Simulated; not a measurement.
Program: an electronic-structure code.

The input (input.yaml):

```yaml
accuracy: low
crystal:
  lattice:
    - [-3.033698, 5.726444, 6.942118]
    - [3.033698, -5.726444, 6.942118]
    - [3.033698, 5.726444, -6.942118]
  atoms:
    - { symbol: Rb, position: [0.6204489, 0.2622669, 0.8827158] }
    - { symbol: Rb, position: [0.3795511, 0.7377331, 0.1172842] }
    - { symbol: Rb, position: [0.1204489, 0.2377331, 0.358182] }
    - { symbol: Rb, position: [0.8795511, 0.7622669, 0.641818] }
    - { symbol: Mn, position: [0.75, 0.25, 0.5], spin: 3.5 }
    - { symbol: Mn, position: [0.25, 0.75, 0.5], spin: 3.5 }
    - { symbol: Mn, position: [0.9725966, 0.75, 0.2225966], spin: 3.5 }
    - { symbol: Mn, position: [0.5274034, 0.75, 0.7774034], spin: 3.5 }
    - { symbol: Mn, position: [0.0274034, 0.25, 0.7774034], spin: 3.5 }
    - { symbol: Mn, position: [0.4725966, 0.25, 0.2225966], spin: 3.5 }
    - { symbol: S, position: [0.0144569, 0.431012, 0.1477096] }
    - { symbol: S, position: [0.2833024, 0.8667472, 0.8522904] }
    - { symbol: S, position: [0.2166976, 0.068988, 0.5834448] }
    - { symbol: S, position: [0.4855431, 0.6332527, 0.4165552] }
    - { symbol: S, position: [0.9855431, 0.568988, 0.8522904] }
    - { symbol: S, position: [0.7166976, 0.1332528, 0.1477096] }
    - { symbol: S, position: [0.7833024, 0.931012, 0.4165552] }
    - { symbol: S, position: [0.5144569, 0.3667472, 0.5834448] }
magnetization:
  spin_polarized: true
basis:
  ecutwfc: 420.0
kpoints:
  mp_grid: { grid: [1, 2, 2] }
hamiltonian:
  xc: pbe
scf:
  occupations: { method: fermi_dirac, width: 0.05 }
  lower_state_search: "off"
md:
  timestep: 3.0
  n_steps: 400
  ensemble: npt_langevin
  temperature: 900.0
  initial_velocities: maxwell_boltzmann
  seed: 16462
  friction: 0.05
  pressure: 20.0
  fix_cell: [angles]
```

Run as:

```bash
$ dft run input.yaml --threads 2 --pin off --max-ram 5120MiB --backend cpu --events-out ev --progress --plain --runs-dir out
```

Q: What happens?

A: The program refused the input.

```
Error: invalid value for `md.fix_cell`: [angles] moves the lengths of a cell of three orthogonal vectors, or of a hexagonal pair and its axis, to one part in 10,000 — type the conventional cell (crystal.reduce_to_primitive: false), its vectors to more digits where they are rounded, or move the angles too (md.fix_cell: [])
```

Time and hardware: the PBE dynamics run behind this (18 atoms in its input) lasted 0.05 s of wall time on 2 threads of Arm Neoverse V2, with a peak memory of 0.08 GiB. The host was shared, so the time is rough. The program was a development build.
